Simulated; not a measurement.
# InF3: normal modes

The task, for InF3: relax the cell and get the zone-centre phonons.

Method: DFT PBE+D3(BJ), scalar-relativistic, plane waves, PAW.

## (1) The starting structure

It takes space group R-3c (No. 167, trigonal). The conventional cell has a = 4.694 Å, b = 4.694 Å, c = 21.651 Å, α = 90.00°, β = 90.00°, γ = 120.00°. In (site symmetry -3) has 6 F at 2.29 Å as nearest neighbours. Around F (site symmetry 2) lie 2 In at 2.29 Å.

As a file:

```
In F
1.0
     2.34700    1.35504    7.21694
    -2.34700    1.35504    7.21694
     0.00000   -2.71008    7.21694
In F
2 6
Direct
  0.00000 0.00000 0.00000
  0.50000 0.50000 0.50000
  0.25000 0.83330 0.66670
  0.66670 0.25000 0.83330
  0.83330 0.66670 0.25000
  0.75000 0.16670 0.33330
  0.33330 0.75000 0.16670
  0.16670 0.33330 0.75000
```

Source of the structure: the Crystallography Open Database.

## (2) Quick check of gap, pressure and forces

Contents of input.yaml:

```yaml
crystal:
  lattice:
    - [2.3469950194, 1.3550382062, 7.2169356788]
    - [-2.3469950194, 1.3550382062, 7.2169356788]
    - [0.0, -2.7100764125, 7.2169356788]
  atoms:
    - { symbol: In, position: [0.0, 0.0, 0.0] }
    - { symbol: In, position: [0.5, 0.5, 0.5] }
    - { symbol: F, position: [0.25, 0.8333, 0.6667] }
    - { symbol: F, position: [0.6667, 0.25, 0.8333] }
    - { symbol: F, position: [0.8333, 0.6667, 0.25] }
    - { symbol: F, position: [0.75, 0.1667, 0.3333] }
    - { symbol: F, position: [0.3333, 0.75, 0.1667] }
    - { symbol: F, position: [0.1667, 0.3333, 0.75] }
basis:
  ecutwfc: 420
kpoints:
  mp_grid: { grid: [6, 6, 6] }
hamiltonian:
  xc: pbe
  dispersion: d3bj
scf:
  occupations: { method: gaussian, width: 0.1 }
output:
  forces: true
  stress: true
  eigenvalues: true
```

Command:

```sh
$ dft run input.yaml --threads 4 --pin off --max-ram 9216MiB --backend cpu --events-out ev --progress --plain --runs-dir out
```

The log of the run, cut to the lines that bear on the results:

```text
Warning: RAYON_NUM_THREADS=4 ignored (pool sized by the plan → 4); use --threads N
[...]
Pseudopotentials: kind: paw
Pseudopotential: In, paw, valence charge 13, recommended cutoff 420 eV (normal), In.paw
Pseudopotential: F, paw, valence charge 7, recommended cutoff 420 eV (normal), F.paw
Functional definition: PBE
[...]
Crystal: 8 atoms, lattice volume = 137.711 Å³
Basis set: ecut = 420 eV, 2653 PW (Γ), FFT grids on a1−a3, a2−a3, a3, exchange–correlation on 64×64×108 points (8 copies of the dense FFT grid, shifted against one another)
Bands: 42, of which v1, the nominal top of the filled ones, is band 34 counted from 1 (33 counted from 0)
Symmetry: 12 space group operations
[...]
Entropy (-TS):   -0.004381 eV (-0.548 meV/atom)
Fermi energy:    2.102905 eV
[...]
--- Forces (eV/Å), atoms counted from 1 ---
  atom   1  In     0.00000000     0.00000000     0.00000000
  atom   2  In     0.00000000    -0.00000000     0.00000000
  atom   3  F     -0.22840092     0.39560200     0.00000000
  atom   4  F     -0.22840092    -0.39560200    -0.00000000
  atom   5  F      0.45680184     0.00000000     0.00000000
  atom   6  F      0.22840092    -0.39560200    -0.00000000
  atom   7  F      0.22840092     0.39560200     0.00000000
  atom   8  F     -0.45680184     0.00000000     0.00000000
[...]
--- Stress (GPa, compression-positive) ---
        6.559454       0.000000      -0.000000
        0.000000       6.559454       0.000000
        0.000000       0.000000     -39.343014
  P = ⅓ Tr σ = -8.7414 GPa (-87.414 kbar)
--- Band table (eV; the first three rows and the last of 32) ---
[...]
```

Run time: 2.6 s. Hardware: 4 threads of Arm Neoverse V1, shared host; peak memory 0.52 GiB.

The probe gives pressure -8.7 GPa, largest force 0.46 eV/Å, gap on this mesh none (metal). Stress or forces are large, so a loose relaxation on a coarse mesh comes first.

(Part 1 of 3 ends here.)
